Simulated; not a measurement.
# Ga2AsP(001) (R3m bulk, slab 10 Å thick) with one adsorbed SiH3 per surface cell: relaxation and tunnelling images, part 2 of 4

The task: relax Ga2AsP(001) (R3m bulk, slab 10 Å thick) with one adsorbed SiH3 per surface cell and compute the vacuum tail of its states by energy, as an STM tip samples it, and see how charge moves on adsorption.

DFT LDA, scalar-relativistic, plane waves, PAW. The steps go on from the part before.

## (3) Densities by energy window

The windows are in eV from the zero of bias; a denser mesh resolves them.

File input.yaml:

```yaml
crystal:
  lattice:
    - [3.93021888, 0.0, 0.0]
    - [-1.96510944, 3.40366939, 0.0]
    - [0.0, 0.0, 29.3718891391]
  atoms:
    - { symbol: Ga, position: [0.6666666665, 0.3333333335, 0.3064154286], spin: 0.12 }
    - { symbol: P, position: [0.0, 0.0, 0.332110755] }
    - { symbol: Ga, position: [0.0, 0.0, 0.4124221723] }
    - { symbol: As, position: [0.3333333335, 0.6666666669, 0.4414089356] }
    - { symbol: Ga, position: [0.3333333335, 0.6666666669, 0.5248238821] }
    - { symbol: P, position: [0.6666666665, 0.3333333335, 0.5490491215] }
    - { symbol: Ga, position: [0.6666666665, 0.3333333335, 0.6293342466] }
    - { symbol: As, position: [0.0, 0.0, 0.6628999153] }
    - { symbol: Si, position: [0.3333333335, 0.6666666669, 0.7305494799] }
    - { symbol: H, position: [0.9586349862, 0.3386776009, 0.7496484733] }
    - { symbol: H, position: [0.6613223992, 0.6199573859, 0.7496484733] }
    - { symbol: H, position: [0.3800426142, 0.0413650135, 0.7496484733] }
basis:
  ecutwfc: 600.0
  fft_grid_basis: typed
kpoints:
  mp_grid: { grid: [18, 18, 1] }
hamiltonian:
  xc: lda
  pseudopotentials: { kind: paw }
scf:
  occupations: { method: gaussian, width: 0.05 }
output:
  forces: true
  eigenvalues: true
  populations: true
  band_densities:
    - { e_range: [-2.0, -1.0] }
    - { e_range: [-1.0, -0.5] }
    - { e_range: [-0.5, -0.25] }
    - { e_range: [-0.25, 0.0] }
    - { e_range: [0.0, 0.25] }
    - { e_range: [0.25, 0.5] }
    - { e_range: [0.5, 1.0] }
    - { e_range: [1.0, 1.5] }
  band_residual_tolerance: 1.0e-05
  write_potential: true
  elf: true
  write_density: true
  volumetric_format: npy
efield:
  axis: 3
  dipole_correction: true
  ramp_width: 0.04
magnetization:
  spin_polarized: true
checkpoint:
  read: start.run
  write: ck
  compress: false
  write_wavefunctions: false
  write_every: 100000
```

On the command line:

```console
> dft run input.yaml --threads 4 --pin off --max-ram 8847MiB --backend cpu --events-out ev --progress --plain --runs-dir out
```

The log of the run:

```text
Warning: checkpoint.read: spin seed differs: saved bbc2b049adab…, current 6fec1a588371…; the loaded state replaces the seed-built initial guess (but the starting_ns of a DFT+U solve that opens without the state's occupation matrices), so the run may converge into the producing seed's basin, or, where the symmetry group that follows from this deck's starting moments and starting_ns does not hold the saved magnetisation, lose that magnetisation at its first build. Where atoms have moved since the state was saved, this difference can also decide whether moments are moved with them. A self-consistent run of this deck without the state starts from its starting moments and, under a DFT+U term, its starting_ns
Warning: RAYON_NUM_THREADS=4 ignored (pool sized by the plan → 4); use --threads N
Engine: dft, x86_64-unknown-linux-gnu
Pseudopotentials: kind: paw
Pseudopotential: Ga, paw, valence charge 13, recommended cutoff 420 eV (normal), Ga.paw
Pseudopotential: P, paw, valence charge 5, recommended cutoff 420 eV (normal), P.paw
Pseudopotential: As, paw, valence charge 15, recommended cutoff 420 eV (normal), As.paw
Pseudopotential: Si, paw, valence charge 4, recommended cutoff 420 eV (normal), Si.paw
Pseudopotential: H, paw, valence charge 1, recommended cutoff 420 eV (normal), H.paw
Functional definition: SPW92
  exchange = slater_x
  correlation = pw_c
Crystal: 12 atoms, lattice volume = 392.913 Å³
Basis set: ecut = 600 eV, 13119 PW (Γ)
Bands: 62, of which v1, the nominal top of the filled ones, is band 50 counted from 1 (49 counted from 0)
Symmetry: 3 space group operations
k-points: 56 of 324 (time reversal used)
Non-local potential: Ga, projectors of the file, l = 0: 2, l = 1: 2, l = 2: 3, l = 3: 1
Non-local potential: P, projectors of the file, l = 0: 2, l = 1: 2, l = 2: 2
Non-local potential: As, projectors of the file, l = 0: 2, l = 1: 2, l = 2: 3, l = 3: 1
Non-local potential: Si, projectors of the file, l = 0: 2, l = 1: 2, l = 2: 2
Non-local potential: H, projectors of the file, l = 0: 2, l = 1: 1
PAW form: soft (Blöchl's): semilocal exchange-correlation on the pseudo side does not see the compensation charge
PAW frozen core: Ga, regenerated for the run's functional, and the local potential with it (the file was generated under x = pbe(κ = 0.804, μ = 0.2195149727645171), c = pbe(β = 0.06672455060314922))
PAW frozen core: P, regenerated for the run's functional, and the local potential with it (the file was generated under x = pbe(κ = 0.804, μ = 0.2195149727645171), c = pbe(β = 0.06672455060314922))
PAW frozen core: As, regenerated for the run's functional, and the local potential with it (the file was generated under x = pbe(κ = 0.804, μ = 0.2195149727645171), c = pbe(β = 0.06672455060314922))
PAW frozen core: Si, regenerated for the run's functional, and the local potential with it (the file was generated under x = pbe(κ = 0.804, μ = 0.2195149727645171), c = pbe(β = 0.06672455060314922))
PAW one-centre angular grid: Ga, 590 points (default); XC on 64 Gauss nodes
PAW one-centre angular grid: P, 110 points (default); XC on 64 Gauss nodes
PAW one-centre angular grid: As, 590 points (default); XC on 64 Gauss nodes
PAW one-centre angular grid: Si, 110 points (default); XC on 64 Gauss nodes
PAW one-centre angular grid: H, 110 points (default); XC on 64 Gauss nodes
Initial density: read from a saved state, or passed on in memory by an earlier SCF of this step, an earlier step, the calling program or the single point that the run made first
Starting moments: Σ|m| = 0.12 μB on 1 of 12 sites; this step starts from the density that it was given
Initial wavefunctions: pseudopotential atomic-orbital guess
Functional: x = slater, c = lda
iter 1 solved again at ethr=6.80e-6 eV; its pass at ethr=3.10e-3 eV (dr2=6.73e-3 eV) is discarded
SCF iter   1: F=—  HF=-26482.286101 eV  |F-HF|=—  |Δ(HF+E_count)|=         —  Δρ=1.52e-4 (↑1.52e-4 ↓1.10e-4)  dr2=6.34e-3  dr2_m=3.03e-5  M=0.600 μB ∫|m|=0.640 μB  β_m=1.20  ethr=6.80e-6  p=-0.065 e·Å  D=-2.97e-2 V/Å  ΔV_dip=0.87 eV  dr2_dipole=4.65e-3  V_vac-E_F(+/−)=4.87/4.00 eV  ⟨swp⟩=4.2  Hψ=49097  notcnv=0
efield: sawtooth ramp at fractional position 0.9800 (handed on by an earlier solve), width 0.0400; the density the first Hamiltonian is built on has a dipole p = -0.065 e·Å; the dipole correction subtracts the counter field D = -2.97e-2 V/Å, which shifts the + side's vacuum level by +0.87 eV against the − side's; the planar-averaged density in the ramp window peaks in size at 4.3e-7 e/Å³
preconditioner: auto → LDOS  [metal: Δε(μ)=0.013 eV  Ē_g=13.594 eV  σ=0.050 eV  W_gap=0.14  n_scr=86 (ndim 8)  ℏωp=16.7 eV  f_vac=0.459  D(μ)=3.05/eV (n_scr^D=10)]
spin=Collinear: LDOS preconditioning applied to the charge; magnetization (m = ρ↑ − ρ↓) channel mixes plain (no charge-response kernel on spin).
SCF iter   2: F=—  HF=-26482.286079 eV  |F-HF|=—  |Δ(HF+E_count)|=   2.21e-5  Δρ=8.46e-5 (↑8.46e-5 ↓8.10e-5)  dr2=4.80e-3  dr2_m=1.25e-6  M=0.606 μB ∫|m|=0.640 μB  β_m=0.42  ethr=6.40e-6  p=-0.064 e·Å  D=-2.95e-2 V/Å  ΔV_dip=0.87 eV  dr2_dipole=3.66e-3  V_vac-E_F(+/−)=4.87/4.00 eV  ⟨swp⟩=1.0  Hψ=6944  notcnv=0
density mixer auto → msr1: a metal under ldos (density of states about μ 0.42 of a free-electron gas's, 86 screened modes)
SCF iter   3: F=—  HF=-26482.285638 eV  |F-HF|=—  |Δ(HF+E_count)|=   4.42e-4  Δρ=1.87e-4 (↑1.72e-4 ↓1.87e-4)  dr2=1.52e-4  dr2_m=1.14e-4  M=0.612 μB ∫|m|=0.638 μB  β_m=0.56  ethr=4.85e-6  p=-0.063 e·Å  D=-2.88e-2 V/Å  ΔV_dip=0.85 eV  dr2_dipole=1.19e-4  V_vac-E_F(+/−)=4.86/4.01 eV  ⟨swp⟩=1.1  Hψ=6956  notcnv=0
SCF iter   4: F=—  HF=-26482.285951 eV  |F-HF|=—  |Δ(HF+E_count)|=   3.13e-4  Δρ=6.32e-5 (↑6.00e-5 ↓6.32e-5)  dr2=4.92e-5  dr2_m=1.23e-5  M=0.599 μB ∫|m|=0.631 μB  β_m=0.62  ethr=1.53e-7  p=-0.063 e·Å  D=-2.89e-2 V/Å  ΔV_dip=0.85 eV  dr2_dipole=1.36e-5  V_vac-E_F(+/−)=4.86/4.01 eV  ⟨swp⟩=2.0  Hψ=9807  notcnv=0
SCF iter   5: F=—  HF=-26482.286035 eV  |F-HF|=—  |Δ(HF+E_count)|=   8.40e-5  Δρ=1.99e-5 (↑9.48e-6 ↓1.99e-5)  dr2=1.27e-5  dr2_m=4.35e-7  M=0.595 μB ∫|m|=0.630 μB  β_m=0.61  ethr=4.97e-8  p=-0.063 e·Å  D=-2.90e-2 V/Å  ΔV_dip=0.85 eV  dr2_dipole=2.04e-6  V_vac-E_F(+/−)=4.86/4.01 eV  ⟨swp⟩=2.1  Hψ=11382  notcnv=0
SCF iter   6: F=—  HF=-26482.286034 eV  |F-HF|=—  |Δ(HF+E_count)|=   9.75e-8  Δρ=8.38e-6 (↑4.70e-6 ↓8.38e-6)  dr2=3.82e-6  dr2_m=3.80e-8  M=0.595 μB ∫|m|=0.630 μB  β_m=0.64  ethr=1.28e-8  p=-0.063 e·Å  D=-2.90e-2 V/Å  ΔV_dip=0.85 eV  dr2_dipole=7.25e-7  V_vac-E_F(+/−)=4.86/4.01 eV  ⟨swp⟩=2.0  Hψ=9691  notcnv=0
SCF iter   7: F=—  HF=-26482.286034 eV  |F-HF|=—  |Δ(HF+E_count)|=   1.87e-7  Δρ=3.04e-6 (↑2.76e-6 ↓3.04e-6)  dr2=7.37e-7  dr2_m=1.39e-9  M=0.595 μB ∫|m|=0.630 μB  β_m=0.65  ethr=3.86e-9  p=-0.063 e·Å  D=-2.90e-2 V/Å  ΔV_dip=0.85 eV  dr2_dipole=1.73e-7  V_vac-E_F(+/−)=4.86/4.01 eV  ⟨swp⟩=1.6  Hψ=7100  notcnv=0
SCF iter   8: F=—  HF=-26482.286034 eV  |F-HF|=—  |Δ(HF+E_count)|=   5.30e-8  Δρ=1.52e-6 (↑1.52e-6 ↓1.03e-6)  dr2=1.10e-7  dr2_m=1.40e-9  M=0.595 μB ∫|m|=0.630 μB  β_m=0.63  ethr=7.45e-10  p=-0.063 e·Å  D=-2.90e-2 V/Å  ΔV_dip=0.85 eV  dr2_dipole=2.21e-8  V_vac-E_F(+/−)=4.86/4.01 eV  ⟨swp⟩=2.2  Hψ=8801  notcnv=0
SCF iter   9: F=—  HF=-26482.286034 eV  |F-HF|=—  |Δ(HF+E_count)|=   8.28e-9  Δρ=5.89e-7 (↑5.89e-7 ↓4.05e-7)  dr2=1.16e-8  dr2_m=2.99e-10  M=0.595 μB ∫|m|=0.630 μB  β_m=0.66  ethr=1.01e-10  p=-0.063 e·Å  D=-2.90e-2 V/Å  ΔV_dip=0.85 eV  dr2_dipole=2.15e-9  V_vac-E_F(+/−)=4.86/4.01 eV  ⟨swp⟩=19.0  Hψ=58855  notcnv=0
SCF iter  10: F=-26482.286034 eV  HF=-26482.286034 eV  |F-HF|=2.49e-9  |Δ(HF+E_count)|=  4.80e-10  Δρ=2.56e-7 (↑2.56e-7 ↓2.17e-7)  dr2=2.45e-9  dr2_m=6.01e-11  M=0.595 μB ∫|m|=0.630 μB  ethr=1.17e-11  p=-0.063 e·Å  D=-2.90e-2 V/Å  ΔV_dip=0.85 eV  dr2_dipole=1.34e-9  V_vac-E_F(+/−)=4.86/4.01 eV  ⟨swp⟩=11.8  Hψ=46129  notcnv=0
SCF 1 converged in 10 iterations: F = -26482.286034 eV  dr2 = 2.45e-9
WARN: The output density's exchange-correlation potential varies sharply where the density is thin. Do not read a vacuum level from v_tot or v_xc, or from such a field of the output density. On a cell that repeats whose density bears no net charge and no dipole along the vacuum's axis use v_es (v_loc + v_h of the components); under efield.dipole_correction with no amplitude use v_es + v_field, which holds any external_charges[].barrier, or the levels of the report's work_function block, which leave it out; under a non-zero efield.amplitude the vacuum is tilted and has no level; on a cell that repeats and bears such a dipole with no correction it is tilted too, and efield.dipole_correction with no amplitude gives each side of its ramp a level where efield: is served; in a cell that repeats whose density bears a net charge (total_charge, or a fill off its count) it is curved and has none; of a slab under crystal.periodic whose density bears no net charge use v_es, which has a level on each side, short of where the two are joined; of another it falls or rises all the way out and has none; of a slab beside external_charges read slab_vacuum_level instead, which it has where they leave it neutral. The grid or the basis barely resolves most such structure, and the values can differ between equally converged runs; as a rule a tighter scf.convergence.dr2_threshold does not remove it. Where the density itself ripples (under the LDA too) a higher basis.ecutwfc lessens it. The files hold the spikes' plane waves up to the density's cutoff. Files: v_tot_of_output_density and the like, and their columns of v_z.tsv (output.write_potential); v_xc_of_output_density and the like, and their columns of v_comp_z.tsv (output.write_potential_components). Measured: with its Gaussian average of σ = 0.25 Å subtracted twice, the exchange-correlation potential is over 0.1 eV at 115 of the grid points where the equally averaged density (valence and model cores) is under 1e-3 e/Å³, and 0.373 eV at the most among them, at an averaged density of 2.0e-5 e/Å³. The input density's (outcome.potential() and, of a run that writes arrays, v_tot and v_xc) is over 0.1 eV, so measured, at 118 points of its own thin density, 0.373 eV at the most. See output.write_potential in the manual, Limitations
SCF converged after 10 iterations
Magnetization: 0.5946 μB (49.7973 up, 49.2027 down)
Absolute magnetization: 0.6189 μB (∫|ρ↑−ρ↓|, with the PAW one-centre terms)
Spin contamination: 0.0282 ħ² per cell (⟨S²⟩ above its minimum at these occupations)
Per-site moments (μB) at R_I (Å): [(0.11299289015606213, 0.9864250918814814), (0.061910973565484924, 0.9730454437850844), (0.013448167089073627, 0.9730454437850844), (0.017585294813981054, 0.9997274824699931), (0.003611142499085668, 0.9809492967770349), (0.00437371513596606, 0.9727268900068408), (-0.00041355630558224715, 0.9727268900068408), (0.00013669145025986686, 1.0205392432878544), (-0.0003638797231542807, 0.6183008669327898), (-5.495538144276324e-5, 0.6183008669327898), (-5.495538144273975e-5, 0.6183008669327898), (-5.49553814427563e-5, 0.61830086693279)]
Free energy (F): -26482.286034 eV
Harris-Foulkes:  -26482.286034 eV  (|F-HF|=2.49e-9)
Internal energy: -26482.282242 eV  (E = F + TS)
E sigma→0 (E₀):  -26482.284138 eV
Entropy (-TS):   -0.003792 eV (-0.316 meV/atom)
Fermi energy:    1.635779 eV
Dipole field:    D = -0.028963 V/Å  (p = -0.062890 e·Å, saw-weighted, corrected)
Work function:   Φ+ = 4.8576 eV   Φ− = 4.0069 eV
Levels:          The Fermi level and band energies are counted from a zero that moves with the ramp; work functions are not
--- Per-component energies (eV) ---
  E_band       = -1375.863652
  E_kinetic    = 890.886686
  E_local      = -104084.738385  (includes V_loc(G=0)·N_el)
  E_nonlocal   = 476.303757
  E_hartree    = 51577.553806
  E_xc         = -635.150496
  E_vxc        = -594.715318  (∫ρ·V_xc dr)
  E_paw        = -12724.053721  (= ΣΔE_a)
  E_vpaw       = -1219.559315  (= ΣTr[D̂ρ^β])
  E_aug_tail   = -0.000153  (compensation charges beyond the density's cutoff)
  E_efield     = 0.000911  (sawtooth field / dipole correction)
  E_vefield    = 0.844458  (∫n·V_field dr)
  E_ewald      = 38005.531940
  E_core_change = 11.383413  (= ΣΔE_core)
  E_smearing   = -0.003792  (= −TS)
  E_closure    = -0.000000  (closes the sum)
  Σ components = -26482.286034   (vs F -26482.286034, Δ=0.00e0)
--- Forces (eV/Å), atoms counted from 1 ---
  atom   1  Ga     0.00000000     0.00000000     0.48130379
  atom   2  P     -0.00000000    -0.00000000    -0.45528247
  atom   3  Ga    -0.00000000     0.00000000     0.20754948
  atom   4  As    -0.00000000    -0.00000000    -0.23048617
  atom   5  Ga    -0.00000000     0.00000000    -0.00677310
  atom   6  P     -0.00000000    -0.00000000     0.00288705
  atom   7  Ga     0.00000000     0.00000000    -0.00452062
  atom   8  As     0.00000000     0.00000000     0.01542912
  atom   9  Si     0.00000000     0.00000000    -0.00860422
  atom  10  H     -0.00154744    -0.00186712    -0.00052669
  atom  11  H      0.00239069    -0.00040656    -0.00052669
  atom  12  H     -0.00084325     0.00227368    -0.00052669
  max |Σ_I F_I| component: 7.72e-5 eV/Å
--- Band table (eV; the first three rows and the last of 112) ---
  k-point 0 ↑: bands = ["-34.0908", "-34.0873", "-34.0873", "-34.0773", "-34.0773", "-33.7789", "-33.7789", "-33.7706", "-33.7692", "-33.7692", "-13.8378", "-13.8104", "-13.7695", "-13.7565", "-13.7565", "-13.7470", "-13.7470", "-13.7165", "-13.7165", "-13.6835", "-13.6835", "-13.6823", "-13.6823", "-13.6538", "-13.6538", "-13.3961", "-13.3385", "-13.3385", "-13.2766", "-13.2766", "-11.4816", "-11.0012", "-10.5133", "-9.9555", "-8.1506", "-5.1315", "-3.8737", "-1.9776", "-0.4931", "-0.4931", "-0.3218", "-0.1335", "-0.1335", "0.0451", "0.0451", "0.8586", "0.8586", "1.2660", "1.2660", "1.2758", "2.1328", "2.3554", "2.3843", "3.1914", "4.3554", "4.8675", "4.8675", "5.1728", "5.1728", "5.3504", "5.5272", "5.5272"]
  k-point 1 ↑: bands = ["-34.0908", "-34.0873", "-34.0873", "-34.0773", "-34.0773", "-33.7789", "-33.7788", "-33.7706", "-33.7692", "-33.7692", "-13.8379", "-13.8111", "-13.7697", "-13.7574", "-13.7556", "-13.7470", "-13.7465", "-13.7170", "-13.7156", "-13.6841", "-13.6833", "-13.6827", "-13.6818", "-13.6542", "-13.6536", "-13.3956", "-13.3401", "-13.3378", "-13.2772", "-13.2765", "-11.4481", "-10.9676", "-10.4825", "-9.9268", "-8.1201", "-5.1175", "-3.8693", "-2.0001", "-0.6559", "-0.5613", "-0.5089", "-0.3429", "-0.2006", "-0.1888", "-0.0121", "0.4918", "0.7742", "0.8097", "1.2205", "1.6852", "2.3971", "2.5681", "2.6520", "3.4164", "4.2236", "4.8344", "4.9398", "5.1217", "5.2443", "5.3696", "5.5130", "5.5806"]
  k-point 2 ↑: bands = ["-34.0907", "-34.0874", "-34.0872", "-34.0773", "-34.0772", "-33.7789", "-33.7787", "-33.7705", "-33.7692", "-33.7691", "-13.8386", "-13.8134", "-13.7720", "-13.7585", "-13.7531", "-13.7466", "-13.7451", "-13.7182", "-13.7133", "-13.6858", "-13.6838", "-13.6827", "-13.6801", "-13.6554", "-13.6527", "-13.3947", "-13.3441", "-13.3355", "-13.2787", "-13.2762", "-11.3487", "-10.8679", "-10.3912", "-9.8419", "-8.0295", "-5.0813", "-3.8674", "-2.1195", "-1.1387", "-1.0771", "-0.8393", "-0.7307", "-0.5388", "-0.3768", "-0.1679", "-0.1332", "0.4453", "0.6709", "1.0966", "1.8085", "2.6762", "3.0468", "3.1538", "3.8154", "4.0857", "4.7585", "5.0760", "5.1326", "5.4021", "5.4857", "5.5474", "5.6988"]
  k-point 55 ↓: bands = ["-34.0857", "-34.0825", "-34.0821", "-34.0717", "-34.0717", "-33.7787", "-33.7784", "-33.7694", "-33.7690", "-33.7690", "-13.8398", "-13.8244", "-13.8173", "-13.7337", "-13.7252", "-13.7037", "-13.6979", "-13.6919", "-13.6837", "-13.6821", "-13.6689", "-13.6501", "-13.6431", "-13.6404", "-13.6304", "-13.4152", "-13.3475", "-13.3250", "-13.2800", "-13.2793", "-9.2798", "-8.9051", "-8.7755", "-8.7080", "-6.5606", "-5.5076", "-5.4000", "-5.3520", "-5.1518", "-3.8489", "-3.2638", "-2.8870", "-2.8070", "-2.6417", "-2.4369", "-1.3742", "-1.1297", "-1.0621", "0.6227", "1.9505", "1.9654", "4.0111", "4.0666", "4.1127", "5.6597", "5.8036", "5.9707", "6.5827", "6.7020", "7.5182", "7.6362", "7.6923"]
--- Löwdin populations: 12 sites ---
  site symbol       q [e]    m [muB]
     0     Ga     12.9746     0.4191
     1      P      4.9402     0.0805
     2     Ga     12.9837     0.0340
     3     As     14.9869     0.0357
     4     Ga     12.9758     0.0095
     5      P      4.9478     0.0077
     6     Ga     12.9761    -0.0013
     7     As     15.0793     0.0006
     8     Si      3.6685    -0.0041
     9      H      1.0523    -0.0000
    10      H      1.0523    -0.0000
    11      H      1.0523    -0.0000
  spilling = 0.003134 (of n_electrons = 99.000000)
--- Band densities, each state counted as filled ---
  window                                       electrons  max residual (eV)  cut levels
  e_range: [-2, -1]                  2.003086 + 2.058642             7.0e-9           0
  e_range: [-1, -0.5]                0.237654 + 0.237654             6.6e-9           0
  e_range: [-0.5, -0.25]             0.148148 + 0.117284             6.4e-9           0
  e_range: [-0.25, 0]                0.654321 + 0.077160             7.2e-9           0
  e_range: [0, 0.25]                 0.444444 + 0.398148             4.0e-6           0
  e_range: [0.25, 0.5]               0.287037 + 0.919753             3.5e-6           0
  e_range: [0.5, 1]                  0.367284 + 0.361111             3.1e-6           0
  e_range: [1, 1.5]                  0.509259 + 0.462963             3.5e-6           0
```

Run time: 94 s. Hardware: 4 threads of Intel Xeon 6975P-C (Granite Rapids), shared host; peak memory 3.4 GiB.

This gives work function 4.86 eV (top face), 4.01 eV (bottom face); dipole along +c -0.063 e·Å per cell.

band_densities.tsv:

```
# window	n_electrons_up	n_electrons_dn	max_residual_ev	n_cut_levels
# fermi_ev = 1.635779
# range_zeros_ev = 1.635779 1.635779
# range_zeros_ev: from where a range's energies are measured, in spin up and in spin down where the run solves two channels
e_range_-2_-1	2.003086	2.058642	7.019e-9	0
e_range_-1_-0.5	0.237654	0.237654	6.599e-9	0
e_range_-0.5_-0.25	0.148148	0.117284	6.365e-9	0
e_range_-0.25_0	0.654321	0.077160	7.187e-9	0
e_range_0_0.25	0.444444	0.398148	4.037e-6	0
e_range_0.25_0.5	0.287037	0.919753	3.450e-6	0
e_range_0.5_1	0.367284	0.361111	3.109e-6	0
e_range_1_1.5	0.509259	0.462963	3.464e-6	0
```

[end of part 2 of 4]
